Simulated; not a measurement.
# AsBr− (doublet): from Hartree-Fock to the top rungs at distance As1–Br2 = 3.006 Å, aug-cc-pVDZ, part 2 of 2

Gaussian basis; aug-cc-pVDZ, core rule «outside noble gas», up to 28 orbitals frozen.

### Step 11. CASSCF and MRCISD+Q, 13 electrons in 8 orbitals

in.yaml

```yaml
crystal:
  periodic: [false, false, false]
  atoms:
    - {symbol: As, position_ang: [0.000000, 0.000000, 0.000000]}
    - {symbol: Br, position_ang: [0.000000, 0.000000, 3.006000]}
basis:
  gaussian: {orbitals: aug-cc-pVDZ}
total_charge: -1
magnetization: {spin_polarized: false, initial_magnetization: 1}
correlation: {method: fic_mrcisd_q, electrons: outside_noble_gas, active_space: {window: {electrons: 13, orbitals: 8}, shells: [{species: As, l: s, shell: 4}, {species: As, l: p, shell: 4}, {species: Br, l: s, shell: 4}, {species: Br, l: p, shell: 4}]}}
```

On the command line:

```console
dft run in.yaml --threads 1 --pin off --events-out ev --progress --plain --max-ram 2393MiB
```

Standard output, cut to the lines that bear on the results:

```text
Functional definition: HF
  name "HF"
  cite "Fock, Z. Phys. 61, 126 (1930) doi:10.1007/BF01340294"
  parent pbe
[...]
1267 factors; integrals over basis functions are off by at most 1.4e-7 eV
[...]
mean field -130793.92487856 eV, -4806.5880839808 hartree, gradient 8.5e-6 eV, S^2 0.750000; 9 other end points of the search recorded, 0 dependent functions left out
reference -130793.92487856 eV, -4806.5880839808 hartree; 35, 34 occupied and 37, 38 virtual orbitals, 1267 factors
state -130794.31941857 eV, -4806.6025830587 hartree
contracted CI cycle   1: correlation 0.00000000 eV, 0.0000000000 hartree, residual 1.77e1 eV
contracted CI cycle   2: correlation -5.42841222 eV, -0.1994904696 hartree, residual 3.09e0 eV
contracted CI cycle   3: correlation -5.62777412 eV, -0.2068168842 hartree, residual 6.48e-1 eV
contracted CI cycle   4: correlation -5.63707093 eV, -0.2071585357 hartree, residual 1.51e-1 eV
contracted CI cycle   5: correlation -5.63756275 eV, -0.2071766099 hartree, residual 3.65e-2 eV
contracted CI cycle   6: correlation -5.63759121 eV, -0.2071776556 hartree, residual 8.83e-3 eV
contracted CI cycle   7: correlation -5.63759299 eV, -0.2071777212 hartree, residual 2.46e-3 eV
contracted CI cycle   8: correlation -5.63759314 eV, -0.2071777267 hartree, residual 7.13e-4 eV
state -130794.31941857 eV, -4806.6025830587 hartree; corrected -130800.61525303 eV, -4806.8339507076 hartree
Total energy: -130800.61525303 eV, -4806.8339507076 hartree
Checks for a lower state left out: starts, orbital_swaps
```

Run time: 10 s. Hardware: 1 thread of AMD EPYC 9R45, shared host.

From the report: 56 determinants; active occupations 2.00, 2.00, 2.00, 2.00, 1.99, 1.96, 1.00, 0.05.

### Step 12. CASSCF and MRCISD+Q(relaxed), 13 electrons in 8 orbitals

in.yaml

```yaml
crystal:
  periodic: [false, false, false]
  atoms:
    - {symbol: As, position_ang: [0.000000, 0.000000, 0.000000]}
    - {symbol: Br, position_ang: [0.000000, 0.000000, 3.006000]}
basis:
  gaussian: {orbitals: aug-cc-pVDZ}
total_charge: -1
magnetization: {spin_polarized: false, initial_magnetization: 1}
correlation: {method: fic_mrcisd_q_relaxed, electrons: outside_noble_gas, active_space: {window: {electrons: 13, orbitals: 8}, shells: [{species: As, l: s, shell: 4}, {species: As, l: p, shell: 4}, {species: Br, l: s, shell: 4}, {species: Br, l: p, shell: 4}]}}
```

Same command.

Standard output, cut to the lines that bear on the results:

```text
Functional definition: HF
  name "HF"
  cite "Fock, Z. Phys. 61, 126 (1930) doi:10.1007/BF01340294"
  parent pbe
[...]
1267 factors; integrals over basis functions are off by at most 1.4e-7 eV
[...]
mean field -130793.92487856 eV, -4806.5880839808 hartree, gradient 8.5e-6 eV, S^2 0.750000; 9 other end points of the search recorded, 0 dependent functions left out
reference -130793.92487856 eV, -4806.5880839808 hartree; 35, 34 occupied and 37, 38 virtual orbitals, 1267 factors
state -130794.31941857 eV, -4806.6025830587 hartree
contracted CI cycle   1: correlation -0.00000000 eV, -0.0000000000 hartree, residual 1.77e1 eV
contracted CI cycle   2: correlation -5.42841222 eV, -0.1994904696 hartree, residual 3.12e0 eV
contracted CI cycle   3: correlation -5.63034328 eV, -0.2069112993 hartree, residual 7.90e-1 eV
contracted CI cycle   4: correlation -5.64276747 eV, -0.2073678799 hartree, residual 3.06e-1 eV
contracted CI cycle   5: correlation -5.64489861 eV, -0.2074461978 hartree, residual 1.02e-1 eV
contracted CI cycle   6: correlation -5.64514199 eV, -0.2074551416 hartree, residual 4.62e-2 eV
contracted CI cycle   7: correlation -5.64519156 eV, -0.2074569633 hartree, residual 1.94e-2 eV
contracted CI cycle   8: correlation -5.64520215 eV, -0.2074573527 hartree, residual 8.78e-3 eV
contracted CI cycle   9: correlation -5.64520410 eV, -0.2074574244 hartree, residual 3.80e-3 eV
contracted CI cycle  10: correlation -5.64520441 eV, -0.2074574356 hartree, residual 1.29e-3 eV
state -130794.31941857 eV, -4806.6025830587 hartree; corrected -130800.62672030 eV, -4806.8343721219 hartree
Total energy: -130800.62672030 eV, -4806.8343721219 hartree
Checks for a lower state left out: starts, orbital_swaps
```

Run time: 10 s. Hardware: 1 thread of AMD EPYC 9R45, shared host.

From the report: 56 determinants; active occupations 2.00, 2.00, 2.00, 2.00, 1.99, 1.96, 1.00, 0.05.

### Step 13. CASSCF and NEVPT2, 13 electrons in 8 orbitals

in.yaml

```yaml
crystal:
  periodic: [false, false, false]
  atoms:
    - {symbol: As, position_ang: [0.000000, 0.000000, 0.000000]}
    - {symbol: Br, position_ang: [0.000000, 0.000000, 3.006000]}
basis:
  gaussian: {orbitals: aug-cc-pVDZ}
total_charge: -1
magnetization: {spin_polarized: false, initial_magnetization: 1}
correlation: {method: sc_nevpt2, electrons: outside_noble_gas, active_space: {window: {electrons: 13, orbitals: 8}, shells: [{species: As, l: s, shell: 4}, {species: As, l: p, shell: 4}, {species: Br, l: s, shell: 4}, {species: Br, l: p, shell: 4}]}}
```

Launched as before.

Standard output, cut to the lines that bear on the results:

```text
Functional definition: HF
  name "HF"
  cite "Fock, Z. Phys. 61, 126 (1930) doi:10.1007/BF01340294"
  parent pbe
[...]
1267 factors; integrals over basis functions are off by at most 1.4e-7 eV
[...]
mean field -130793.92487856 eV, -4806.5880839808 hartree, gradient 8.5e-6 eV, S^2 0.750000; 9 other end points of the search recorded, 0 dependent functions left out
reference -130793.92487856 eV, -4806.5880839808 hartree; 35, 34 occupied and 37, 38 virtual orbitals, 1267 factors
state -130794.31941857 eV, -4806.6025830587 hartree
state -130794.31941857 eV, -4806.6025830587 hartree; corrected -130799.19215283 eV, -4806.7816527397 hartree
Total energy: -130799.19215283 eV, -4806.7816527397 hartree
Checks for a lower state left out: starts, orbital_swaps
```

Run time: 9 s. Hardware: 1 thread of AMD EPYC 9R45, shared host.

From the report: 56 determinants; active occupations 2.00, 2.00, 2.00, 2.00, 1.99, 1.96, 1.00, 0.05.

### Step 14. Natural occupations

Natural occupations of the CASSCF valence state about the gap (report; correlated orbitals 3 to 8): 1.999, 1.996, 1.993, 1.963, 1.001, 0.049. The count of effectively unpaired electrons, Σ n²(2 − n)², is 1.01; a single determinant of this spin has 1.

### Step 15. Misses and costs

No level here is safe as a reference; RCCSDT(Q) serves as a yardstick only. Rows without a time come out of other runs: HF, MP2 and CCSD of CCSD(T), CCSDT of CCSDT(Q), CASSCF and MRCISD of the multireference runs. The times of RCCSD(T), UCCSD(T) include forces.

Differences are taken before rounding.

| method | energy from the lowest RHF (kcal/mol) | from RCCSDT(Q) (kcal/mol) | time |
| --- | --- | --- | --- |
| RHF | 0.00 | +156.60 |  |
| UHF | -10.85 | +145.75 |  |
| RMP2 | -132.34 | +24.26 |  |
| UMP2 | -132.65 | +23.95 |  |
| CISD | -135.72 | +20.89 | 11 s |
| RCCSD | -150.14 | +6.46 |  |
| UCCSD | -152.49 | +4.12 |  |
| RCCSD(T) | -155.29 | +1.31 | 25 s |
| UCCSD(T) | -157.97 | -1.37 | 57 s |
| BCCD(T) | -155.27 | +1.33 | 22 s |
| RCCSDT | -156.14 | +0.46 |  |
| UCCSDT | -164.66 | -8.06 |  |
| RCCSDT(Q) | -156.60 | 0 | 71 s |
| UCCSDT(Q) | -169.37 | -12.77 | 2.1 min |
| CASSCF valence | -9.10 | +147.50 |  |
| NEVPT2 valence | -121.47 | +35.14 | 9 s |
| MRCISD valence | -139.10 | +17.50 |  |
| MRCISD+Q valence | -154.28 | +2.32 | 10 s |
| MRCISD+Q(relaxed) valence | -154.55 | +2.05 | 10 s |

Among the levels timed on like hardware and quicker than the yardstick, those that no quicker one beats, quickest first: NEVPT2 valence (9 s, +35.14 kcal/mol); MRCISD+Q(relaxed) valence (10 s, +2.05 kcal/mol); BCCD(T) (22 s, +1.33 kcal/mol); RCCSD(T) (25 s, +1.31 kcal/mol).


The program flags UCCSD(T), UCCSDT(Q) as in doubt (see the logs), so those rows may rest on another solution; read them beside their warnings.

### Step 16. Outcome

The summary covers parts 1 to 2.

```
                                quantity            value
          RCCSDT(Q) below the RHF energy       -6.7909 eV
                     RMP2 from RCCSDT(Q)  +24.26 kcal/mol
                     UMP2 from RCCSDT(Q)  +23.95 kcal/mol
                    RCCSD from RCCSDT(Q)   +6.46 kcal/mol
                 RCCSD(T) from RCCSDT(Q)   +1.31 kcal/mol
                 UCCSD(T) from RCCSDT(Q)   -1.37 kcal/mol
                UCCSDT(Q) from RCCSDT(Q)  -12.77 kcal/mol
           NEVPT2 valence from RCCSDT(Q)  +35.14 kcal/mol
         MRCISD+Q valence from RCCSDT(Q)   +2.32 kcal/mol
MRCISD+Q(relaxed) valence from RCCSDT(Q)   +2.05 kcal/mol
                           T1 diagnostic            0.024
          effectively unpaired electrons             1.01
```

In words: RCCSD(T) lands +1.31 kcal/mol from the yardstick (0.8 % of the correlation energy). CCSD(T) misses by +1.31 kcal/mol on the restricted determinant and by -1.37 kcal/mol on the unrestricted one; the two need not hold the same state or core. One determinant dominates. Warnings: spin contamination.
